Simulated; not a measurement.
**H₆NO₂ScSi: single points with varied inputs**

How do the results and run time of H₆NO₂ScSi respond when the settings are drawn wide?

Computed with an electronic-structure code, Gaussian basis. Level: the settings change from run to run.

### 1 The relaxed structure

An earlier PBE0-D4 in a triple-zeta def2 set relaxation fixed the geometry.

SMILES `[NH2][Sc]([OH])[O][SiH3]`, 11 atoms, charge 0, spin multiplicity 1.

Atoms are counted from 1 here; the program's logs count them from 0.

Bond lengths: N1–Sc2 1.980 Å, N1–H6 1.012 Å, N1–H7 1.012 Å, Sc2–O3 1.868 Å, Sc2–O4 1.906 Å, O3–H8 0.952 Å, O4–Si5 1.624 Å, Si5–H9 1.490 Å, Si5–H10 1.491 Å, Si5–H11 1.490 Å. Angles: Sc2–N1–H6 126.2°, Sc2–N1–H7 126.3°, H6–N1–H7 107.5°, N1–Sc2–O3 116.8°, N1–Sc2–O4 117.2°, O3–Sc2–O4 125.9°, Sc2–O3–H8 167.4°, Sc2–O4–Si5 177.0°, O4–Si5–H9 110.7°, O4–Si5–H10 111.0°, O4–Si5–H11 110.8°, H9–Si5–H10 108.0°, H9–Si5–H11 108.1°, H10–Si5–H11 108.0°.

As a file:

```
N     0.14502    1.21805    2.21021
Sc    0.44167   -0.28135    0.95160
O     1.34989   -1.77300    1.61578
O    -0.22504   -0.07619   -0.82251
Si   -0.76777    0.02029   -2.34998
H    -0.32802    2.08865    2.00274
H     0.43770    1.25432    3.17827
H     1.78444   -2.60783    1.76093
H    -2.21645   -0.32347   -2.41759
H    -0.02841   -0.91850   -3.24117
H    -0.59303    1.39902   -2.88827
```

### 2 B2PLYP/def2-mTZVPP

This run has atoms shaken by 0.15 Å, a point charge of 1.00 e beside it.

File in.yaml:

```yaml
crystal:
  periodic: [false, false, false]
  atoms:
    - {symbol: N, position_ang: [0.136348, 1.149582, 2.186438]}
    - {symbol: Sc, position_ang: [0.612919, -0.042884, 0.991080]}
    - {symbol: O, position_ang: [1.193217, -1.819681, 1.742916]}
    - {symbol: O, position_ang: [-0.336941, -0.111242, -1.062301]}
    - {symbol: Si, position_ang: [-0.598703, -0.164238, -2.598299]}
    - {symbol: H, position_ang: [-0.634430, 1.739974, 1.883332]}
    - {symbol: H, position_ang: [0.621990, 1.341597, 3.170467]}
    - {symbol: H, position_ang: [1.644067, -2.375494, 1.669951]}
    - {symbol: H, position_ang: [-2.074159, -0.362157, -2.546378]}
    - {symbol: H, position_ang: [-0.131411, -1.017437, -3.011593]}
    - {symbol: H, position_ang: [-0.648763, 1.503439, -2.912600]}
basis:
  gaussian: {orbitals: def2-mTZVPP, point_charges: [{charge: 1.00, position_ang: [5.133, 0.073, -0.731]}]}
hamiltonian: {xc: {name: B2PLYP}}
```

Started as:

```
$ dft run in.yaml --threads 2 --pin off --events-out ev --progress --plain --max-ram 32768MiB --backend cpu
```

What it wrote:

```text
Functional definition: B2PLYP
  name "B2PLYP"
  cite "Grimme, J. Chem. Phys. 124, 034108 (2006) doi:10.1063/1.2148954"
  cite "Becke, Phys. Rev. A 38, 3098 (1988) doi:10.1103/PhysRevA.38.3098"
  cite "Lee, Yang & Parr, Phys. Rev. B 37, 785 (1988) doi:10.1103/PhysRevB.37.785"
  parameter a = 0.53
  parameter c = 0.27
  exchange = (1 - a)*b88_x + a*exact_x
  correlation = (1 - c)*lyp_c + c*(mp2_os + mp2_ss)
1624 factors; integrals over basis functions are off by at most 1.6e-3 eV
mean field evaluation 1: about -34219.8333 eV, gradient 9.7e1 eV
mean field evaluation 2: about -34219.8471 eV, gradient 9.7e1 eV
mean field evaluation 4: about -34233.0885 eV, gradient 3.9e1 eV
mean field evaluation 8: about -34236.2808 eV, gradient 9.7e-1 eV
mean field evaluation 16: about -34236.2877 eV, gradient 4.6e-4 eV
mean field -34236.28774980 eV, -1258.1603686158 hartree, gradient 2.7e-6 eV, S^2 0.000000; 0 other end points of the search recorded, 0 dependent functions left out
13 core orbitals not correlated: weight in the atoms' cores, before any rotation towards them, 1.000 or more for the frozen orbitals, at most 0.000 for the correlated occupied ones
reference -34236.28794488 eV, -1258.1603757850 hartree; 19, 19 occupied and 130, 130 virtual orbitals, 1624 factors
second order -33.24367059 eV of doubles, -0.00000000 eV of singles
Total energy: -34245.26373594 eV, -1258.4902300224 hartree
```

Wall time 9 s (2 threads of AMD EPYC 7R13, shared host); peak memory 0.48 GiB.

### 3 PBE-QIDH/cc-pVTZ

This run has finite nuclei, relativity set to scalar.

File in.yaml:

```yaml
crystal:
  periodic: [false, false, false]
  atoms:
    - {symbol: N, position_ang: [0.145016, 1.218054, 2.210213]}
    - {symbol: Sc, position_ang: [0.441669, -0.281348, 0.951597]}
    - {symbol: O, position_ang: [1.349888, -1.773004, 1.615777]}
    - {symbol: O, position_ang: [-0.225038, -0.076192, -0.822508]}
    - {symbol: Si, position_ang: [-0.767775, 0.020291, -2.349975]}
    - {symbol: H, position_ang: [-0.328023, 2.088649, 2.002745]}
    - {symbol: H, position_ang: [0.437696, 1.254324, 3.178268]}
    - {symbol: H, position_ang: [1.784443, -2.607829, 1.760931]}
    - {symbol: H, position_ang: [-2.216447, -0.323474, -2.417594]}
    - {symbol: H, position_ang: [-0.028412, -0.918499, -3.241172]}
    - {symbol: H, position_ang: [-0.593028, 1.399019, -2.888273]}
basis:
  gaussian: {orbitals: cc-pVTZ, nuclear_model: gaussian}
hamiltonian: {xc: {name: PBE-QIDH}, pseudopotentials: {relativity: scalar}}
```

Started as:

```
$ dft run in.yaml --threads 2 --pin off --events-out ev --progress --plain --max-ram 32768MiB --backend cuda --devices 0, --max-vram 18GiB
```

What it wrote:

```text
Functional definition: PBE-QIDH
  name "PBE-QIDH"
  cite "Brémond, Sancho-García, Pérez-Jiménez & Adamo, J. Chem. Phys. 141, 031101 (2014) doi:10.1063/1.4890314"
  cite "Perdew, Burke & Ernzerhof, Phys. Rev. Lett. 77, 3865 (1996) doi:10.1103/PhysRevLett.77.3865"
  parameter a = 3^(-1/3)
  parameter c = 1/3
  exchange = (1 - a)*pbe_x + a*exact_x
  correlation = (1 - c)*pbe_c + c*(mp2_os + mp2_ss)
1690 factors; integrals over basis functions are off by at most 1.1e-3 eV
mean field evaluation 1: about -34324.9739 eV, gradient 8.2e1 eV
mean field evaluation 2: about -34325.0586 eV, gradient 8.2e1 eV
mean field evaluation 4: about -34336.7266 eV, gradient 6.6e0 eV
mean field evaluation 8: about -34336.8261 eV, gradient 7.9e-1 eV
mean field evaluation 16: about -34336.8274 eV, gradient 2.0e-4 eV
mean field -34336.82741966 eV, -1261.8551333350 hartree, gradient 4.6e-6 eV, S^2 0.000000; 0 other end points of the search recorded, 0 dependent functions left out
13 core orbitals not correlated: weight in the atoms' cores, before any rotation towards them, 1.000 or more for the frozen orbitals, at most 0.000 for the correlated occupied ones
reference -34336.82744256 eV, -1261.8551341765 hartree; 19, 19 occupied and 244, 244 virtual orbitals, 1690 factors
second order -35.03911712 eV of doubles, -0.00000000 eV of singles
Total energy: -34348.50714827 eV, -1262.2843554444 hartree
Relativity: scalar
```

Wall time 11 s (1 × H100 (card shared with other runs) with 2 threads of AMD EPYC 7R13, shared host); peak host memory 1.2 GiB.

### 4 PBE/aug-pcseg-2

Options: charge -1, multiplicity 2.

in.yaml: that of step 3 with these lines changed.

```diff
@@ -15,3 +15,5 @@
 basis:
-  gaussian: {orbitals: cc-pVTZ, nuclear_model: gaussian}
-hamiltonian: {xc: {name: PBE-QIDH}, pseudopotentials: {relativity: scalar}}
+  gaussian: {orbitals: aug-pcseg-2}
+total_charge: -1
+magnetization: {spin_polarized: true, initial_magnetization: 1}
+hamiltonian: {xc: {name: PBE}}
```

Launched as before.

What it wrote:

```text
Functional definition: PBE
  name "PBE"
  cite "Perdew, Burke & Ernzerhof, Phys. Rev. Lett. 77, 3865 (1996) doi:10.1103/PhysRevLett.77.3865"
  parent pbe
  parameter kappa = 0.804
  parameter beta = 0.06672455060314922
  exchange = pbe_x(kappa = kappa, mu = beta*pi^2/3)
  correlation = pbe_c(beta = beta)
1749 factors; their error is unknown
mean field evaluation 1: about -34236.0020 eV, gradient 6.4e1 eV
mean field evaluation 2: about -33819.3295 eV, gradient 2.1e2 eV
mean field evaluation 4: about -34247.1093 eV, gradient 3.6e1 eV
mean field evaluation 8: about -34252.7203 eV, gradient 1.7e0 eV
mean field evaluation 16: about -34252.6880 eV, gradient 5.0e-3 eV
mean field evaluation 32: about -34251.7738 eV, gradient 5.6e0 eV
mean field evaluation 64: about -34252.5859 eV, gradient 3.8e-1 eV
mean field -34252.68799627 eV, -1258.7630665573 hartree, gradient 2.6e-5 eV, S^2 0.750913; 10 other end points of the search recorded, 0 dependent functions left out
reference -34252.68805999 eV, -1258.7630688988 hartree; 33, 32 occupied and 374, 375 virtual orbitals, 1749 factors
Total energy: -34252.68805999 eV, -1258.7630688988 hartree
```

Wall time 33 s (1 × H100 (card shared with other runs) with 2 threads of AMD EPYC 7R13, shared host); peak host memory 1 GiB.

⟨S²⟩ 0.751.

### 5 PBE0/def2-mTZVPP

Set apart from the defaults: atoms shaken by 0.03 Å, density fitting with def2-universal-jkfit, D3(BJ) with three-body dispersion.

File in.yaml:

```yaml
crystal:
  periodic: [false, false, false]
  atoms:
    - {symbol: N, position_ang: [0.205316, 1.187768, 2.231168]}
    - {symbol: Sc, position_ang: [0.386825, -0.303450, 0.964985]}
    - {symbol: O, position_ang: [1.411680, -1.753881, 1.614508]}
    - {symbol: O, position_ang: [-0.254682, -0.042246, -0.841228]}
    - {symbol: Si, position_ang: [-0.771009, -0.059475, -2.343999]}
    - {symbol: H, position_ang: [-0.379547, 2.084860, 2.014656]}
    - {symbol: H, position_ang: [0.415340, 1.293805, 3.161118]}
    - {symbol: H, position_ang: [1.810202, -2.670081, 1.752343]}
    - {symbol: H, position_ang: [-2.219610, -0.302510, -2.419440]}
    - {symbol: H, position_ang: [-0.065783, -0.948834, -3.317046]}
    - {symbol: H, position_ang: [-0.573153, 1.441954, -2.902225]}
basis:
  gaussian: {orbitals: def2-mTZVPP, fitting: {mean_field: def2-universal-jkfit}}
hamiltonian: {xc: {name: PBE0}, dispersion: d3bjatm}
output: {forces: true}
```

Started as:

```
$ dft run in.yaml --threads 2 --pin off --events-out ev --progress --plain --max-ram 32768MiB --backend cpu
```

What it wrote:

```text
Functional definition: PBE0
  name "PBE0"
  cite "Adamo & Barone, J. Chem. Phys. 110, 6158 (1999) doi:10.1063/1.478522"
  cite "Perdew, Burke & Ernzerhof, Phys. Rev. Lett. 77, 3865 (1996) doi:10.1103/PhysRevLett.77.3865"
  parent pbe
  parameter a = 0.25
  parameter kappa = 0.804
  parameter beta = 0.06672455060314922
  exchange = (1 - a)*pbe_x(kappa = kappa, mu = beta*pi^2/3) + a*exact_x
  correlation = pbe_c(beta = beta)
731 factors; integrals over basis functions are off by at most 8.8e-1 eV
mean field evaluation 1: about -34233.1007 eV, gradient 1.0e2 eV
mean field evaluation 2: about -34066.3232 eV, gradient 3.2e2 eV
mean field evaluation 4: about -34251.4689 eV, gradient 1.5e1 eV
mean field evaluation 8: about -34251.9895 eV, gradient 2.5e-1 eV
mean field evaluation 16: about -34251.9887 eV, gradient 6.6e-5 eV
mean field -34251.98874763 eV, -1258.7373696436 hartree, gradient 6.6e-5 eV, S^2 0.000000; 0 other end points of the search recorded, 0 dependent functions left out
the calculation of the forces begins
reference -34251.98878202 eV, -1258.7373709075 hartree; 32, 32 occupied and 130, 130 virtual orbitals, 731 factors
Total energy: -34252.16808593 eV, -1258.7439602045 hartree
Atom 0 at     0.205316     1.187768     2.231168 Å, force    -2.420160     2.340797    -2.905754 eV/Å
Atom 1 at     0.386825    -0.303450     0.964985 Å, force     0.401291    -0.404970    -0.210743 eV/Å
Atom 2 at     1.411680    -1.753881     1.614508 Å, force     0.721744    -2.066806     0.287100 eV/Å
Atom 3 at    -0.254682    -0.042246    -0.841228 Å, force     0.539377    -0.505354     1.484173 eV/Å
Atom 4 at    -0.771009    -0.059475    -2.343999 Å, force    -0.042815     2.351808    -1.916562 eV/Å
Atom 5 at    -0.379547     2.084860     2.014656 Å, force     1.436079    -2.231832     0.233570 eV/Å
Atom 6 at     0.415340     1.293805     3.161118 Å, force     0.861688     0.044280     2.770938 eV/Å
Atom 7 at     1.810202    -2.670081     1.752343 Å, force    -1.020723     2.371640    -0.430421 eV/Å
Atom 8 at    -2.219610    -0.302510    -2.419440 Å, force    -0.307024    -0.271611     0.008473 eV/Å
Atom 9 at    -0.065783    -0.948834    -3.317046 Å, force     0.017712    -0.114832     0.301968 eV/Å
Atom 10 at    -0.573153     1.441954    -2.902225 Å, force    -0.187168    -1.513120     0.377257 eV/Å
Dipole moment:    -0.001893    -0.236616     0.417010 e Å
```

It took 3.9 s on 2 threads of AMD EPYC 7R13, shared host; peak memory 0.31 GiB.

Largest force 4.447 eV/Å, dipole 2.30 D.

### 6 revPBE0/def2-TZVPP

This run has finite nuclei, D4 dispersion.

File in.yaml:

```yaml
crystal:
  periodic: [false, false, false]
  atoms:
    - {symbol: N, position_ang: [0.145016, 1.218054, 2.210213]}
    - {symbol: Sc, position_ang: [0.441669, -0.281348, 0.951597]}
    - {symbol: O, position_ang: [1.349888, -1.773004, 1.615777]}
    - {symbol: O, position_ang: [-0.225038, -0.076192, -0.822508]}
    - {symbol: Si, position_ang: [-0.767775, 0.020291, -2.349975]}
    - {symbol: H, position_ang: [-0.328023, 2.088649, 2.002745]}
    - {symbol: H, position_ang: [0.437696, 1.254324, 3.178268]}
    - {symbol: H, position_ang: [1.784443, -2.607829, 1.760931]}
    - {symbol: H, position_ang: [-2.216447, -0.323474, -2.417594]}
    - {symbol: H, position_ang: [-0.028412, -0.918499, -3.241172]}
    - {symbol: H, position_ang: [-0.593028, 1.399019, -2.888273]}
basis:
  gaussian: {orbitals: def2-TZVPP, nuclear_model: gaussian}
hamiltonian: {xc: {name: revPBE0}, dispersion: d4}
output: {forces: true}
```

Started as:

```
$ dft run in.yaml --threads 2 --pin off --events-out ev --progress --plain --max-ram 32768MiB --backend cuda --devices 0, --max-vram 18GiB
```

What it wrote:

```text
Functional definition: revPBE0
  name "revPBE0"
  cite "Zhang & Yang, Phys. Rev. Lett. 80, 890 (1998) doi:10.1103/PhysRevLett.80.890"
  cite "Adamo & Barone, J. Chem. Phys. 110, 6158 (1999) doi:10.1063/1.478522"
  cite "Perdew, Burke & Ernzerhof, Phys. Rev. Lett. 77, 3865 (1996) doi:10.1103/PhysRevLett.77.3865"
  parameter a = 0.25
  parameter kappa = 1.245
  parameter beta = 0.06672455060314922
  exchange = (1 - a)*pbe_x(kappa = kappa, mu = beta*pi^2/3) + a*exact_x
  correlation = pbe_c(beta = beta)
1644 factors; their error is unknown
mean field evaluation 1: about -34241.4495 eV, gradient 1.1e2 eV
mean field evaluation 2: about -34146.2814 eV, gradient 2.5e2 eV
mean field evaluation 4: about -34260.4025 eV, gradient 1.1e1 eV
mean field evaluation 8: about -34260.6618 eV, gradient 2.3e-1 eV
mean field evaluation 16: about -34260.7847 eV, gradient 3.2e-4 eV
mean field -34260.78465228 eV, -1259.0606131774 hartree, gradient 1.6e-5 eV, S^2 0.000000; 0 other end points of the search recorded, 0 dependent functions left out
the calculation of the forces begins
reference -34260.78471210 eV, -1259.0606153758 hartree; 32, 32 occupied and 251, 251 virtual orbitals, 1644 factors
Total energy: -34261.24658977 eV, -1259.0775890669 hartree
Atom 0 at     0.145016     1.218054     2.210213 Å, force    -0.014608     0.072234     0.059126 eV/Å
Atom 1 at     0.441669    -0.281348     0.951597 Å, force    -0.009963     0.001649    -0.025780 eV/Å
Atom 2 at     1.349888    -1.773004     1.615777 Å, force     0.099182    -0.166396     0.068868 eV/Å
Atom 3 at    -0.225038    -0.076192    -0.822508 Å, force     0.004413    -0.001050     0.012370 eV/Å
Atom 4 at    -0.767775     0.020291    -2.349975 Å, force    -0.018733     0.005557    -0.062903 eV/Å
Atom 5 at    -0.328023     2.088649     2.002745 Å, force     0.016459    -0.016387     0.026287 eV/Å
Atom 6 at     0.437696     1.254324     3.178268 Å, force    -0.016241     0.019875    -0.021941 eV/Å
Atom 7 at     1.784443    -2.607829     1.760931 Å, force    -0.047529     0.083343    -0.028153 eV/Å
Atom 8 at    -2.216447    -0.323474    -2.417594 Å, force    -0.017934    -0.004061    -0.004518 eV/Å
Atom 9 at    -0.028412    -0.918499    -3.241172 Å, force     0.005866    -0.010120    -0.013380 eV/Å
Atom 10 at    -0.593028     1.399019    -2.888273 Å, force    -0.000912     0.015355    -0.009974 eV/Å
Dipole moment:     0.136176    -0.089418     0.291165 e Å
```

Run time: 9.1 s. Hardware: 1 × H100 (card shared with other runs) with 2 threads of AMD EPYC 7R13, shared host; peak host memory 0.88 GiB.

Largest force 0.206 eV/Å, dipole 1.60 D.

### 7 CAM-B3LYP/def2-SVPD

This run has multiplicity 3, coordinates scaled by 1.12, high accuracy.

File in.yaml:

```yaml
crystal:
  periodic: [false, false, false]
  atoms:
    - {symbol: N, position_ang: [0.162418, 1.364220, 2.475439]}
    - {symbol: Sc, position_ang: [0.494670, -0.315110, 1.065789]}
    - {symbol: O, position_ang: [1.511874, -1.985765, 1.809670]}
    - {symbol: O, position_ang: [-0.252042, -0.085335, -0.921209]}
    - {symbol: Si, position_ang: [-0.859908, 0.022726, -2.631972]}
    - {symbol: H, position_ang: [-0.367386, 2.339287, 2.243074]}
    - {symbol: H, position_ang: [0.490220, 1.404843, 3.559660]}
    - {symbol: H, position_ang: [1.998576, -2.920769, 1.972243]}
    - {symbol: H, position_ang: [-2.482420, -0.362291, -2.707705]}
    - {symbol: H, position_ang: [-0.031822, -1.028719, -3.630112]}
    - {symbol: H, position_ang: [-0.664192, 1.566901, -3.234865]}
basis:
  gaussian: {orbitals: def2-SVPD}
magnetization: {spin_polarized: true, initial_magnetization: 2}
hamiltonian: {xc: {name: CAM-B3LYP}}
accuracy: high
```

Started as:

```
$ dft run in.yaml --threads 2 --pin off --events-out ev --progress --plain --max-ram 32768MiB --backend cpu
```

What it wrote:

```text
Functional definition: CAM-B3LYP
  name "CAM-B3LYP"
  cite "Yanai, Tew & Handy, Chem. Phys. Lett. 393, 51 (2004) doi:10.1016/j.cplett.2004.06.011"
  cite "Iikura, Tsuneda, Yanai & Hirao, J. Chem. Phys. 115, 3540 (2001) doi:10.1063/1.1383587"
  cite "Becke, Phys. Rev. A 38, 3098 (1988) doi:10.1103/PhysRevA.38.3098"
  cite "Lee, Yang & Parr, Phys. Rev. B 37, 785 (1988) doi:10.1103/PhysRevB.37.785"
  cite "Vosko, Wilk & Nusair, Can. J. Phys. 58, 1200 (1980) doi:10.1139/p80-159"
  parameter alpha = 0.19
  parameter beta = 0.46
  parameter omega = 0.33/bohr
  parameter ac = 0.81
  # Exact exchange under (alpha + beta erf(omega r))/r, Becke's under what is left of 1/r.
  exchange = (1 - alpha - beta)*b88_x + beta*b88_x_sr(omega) + alpha*exact_x + beta*exact_x_lr(omega)
  correlation = (1 - ac)*vwn5_c + ac*lyp_c
3573 factors; integrals over basis functions are off by at most 8.6e-9 eV
864 factors; integrals over basis functions are off by at most 1.2e-8 eV
mean field evaluation 1: about -34233.1757 eV, gradient 6.1e1 eV
mean field evaluation 2: about -33998.6153 eV, gradient 2.5e2 eV
mean field evaluation 4: about -34248.3849 eV, gradient 1.1e1 eV
mean field evaluation 8: about -34249.2001 eV, gradient 8.0e-1 eV
mean field evaluation 16: about -34249.2952 eV, gradient 1.7e-2 eV
mean field evaluation 32: about -34249.2953 eV, gradient 6.7e-5 eV
mean field evaluation 64: about -34249.2400 eV, gradient 1.1e0 eV
mean field -34249.29525891 eV, -1258.6383857587 hartree, gradient 9.5e-8 eV, S^2 2.004629; 6 other end points of the search recorded, 0 dependent functions left out
reference -34249.29528808 eV, -1258.6383868307 hartree; 33, 31 occupied and 139, 141 virtual orbitals, 3573 factors
Total energy: -34249.29528808 eV, -1258.6383868307 hartree
```

It took 61 s on 2 threads of AMD EPYC 7R13, shared host; peak memory 1.7 GiB.

⟨S²⟩ 2.005.

### 8 r2SCAN0/cc-pVDZ

Set apart from the defaults: atoms shaken by 0.08 Å, high accuracy.

File in.yaml:

```yaml
crystal:
  periodic: [false, false, false]
  atoms:
    - {symbol: N, position_ang: [0.193617, 1.163756, 2.179392]}
    - {symbol: Sc, position_ang: [0.308682, -0.233373, 0.919176]}
    - {symbol: O, position_ang: [1.174551, -1.802155, 1.664263]}
    - {symbol: O, position_ang: [-0.237922, -0.228505, -0.812309]}
    - {symbol: Si, position_ang: [-0.791086, -0.005177, -2.188938]}
    - {symbol: H, position_ang: [-0.254404, 2.111309, 2.051237]}
    - {symbol: H, position_ang: [0.329579, 1.033843, 3.180288]}
    - {symbol: H, position_ang: [1.723568, -2.637131, 1.797932]}
    - {symbol: H, position_ang: [-2.226681, -0.334799, -2.431888]}
    - {symbol: H, position_ang: [-0.045468, -0.873233, -3.425872]}
    - {symbol: H, position_ang: [-0.708878, 1.455273, -2.920203]}
basis:
  gaussian: {orbitals: cc-pVDZ}
hamiltonian: {xc: {name: r2SCAN0}}
accuracy: high
```

Launched as before.

What it wrote:

```text
Functional definition: r2SCAN0
  name "r2SCAN0"
  cite "Bursch, Neugebauer, Ehlert & Grimme, J. Chem. Phys. 156, 134105 (2022) doi:10.1063/5.0086040"
  cite "Furness, Kaplan, Ning, Perdew & Sun, J. Phys. Chem. Lett. 11, 8208 (2020) doi:10.1021/acs.jpclett.0c02405"
  cite "Furness, Kaplan, Ning, Perdew & Sun, J. Phys. Chem. Lett. 11, 9248 (2020) doi:10.1021/acs.jpclett.0c03077"
  parent r2scan
  parameter a = 0.25
  parameter k0 = 0.174
  parameter k1 = 0.065
  parameter a1 = 4.9479
  exchange = (1 - a)*r2scan_x(k0 = k0, k1 = k1, a1 = a1) + a*exact_x
  correlation = r2scan_c
3135 factors; integrals over basis functions are off by at most 3.6e-9 eV
mean field evaluation 1: about -34243.4108 eV, gradient 9.0e1 eV
mean field evaluation 2: about -34197.7440 eV, gradient 1.8e2 eV
mean field evaluation 4: about -34257.9322 eV, gradient 9.4e0 eV
mean field evaluation 8: about -34258.2661 eV, gradient 6.4e-1 eV
mean field evaluation 16: about -34258.2674 eV, gradient 1.4e-4 eV
mean field -34258.26735437 eV, -1258.9681041855 hartree, gradient 2.8e-8 eV, S^2 0.000000; 0 other end points of the search recorded, 0 dependent functions left out
reference -34258.26735589 eV, -1258.9681042413 hartree; 32, 32 occupied and 101, 101 virtual orbitals, 3135 factors
Total energy: -34258.26735589 eV, -1258.9681042413 hartree
```

Run time: 22 s. Hardware: 2 threads of AMD EPYC 7R13, shared host; peak memory 0.87 GiB.

(Continued in part 2 of 2.)
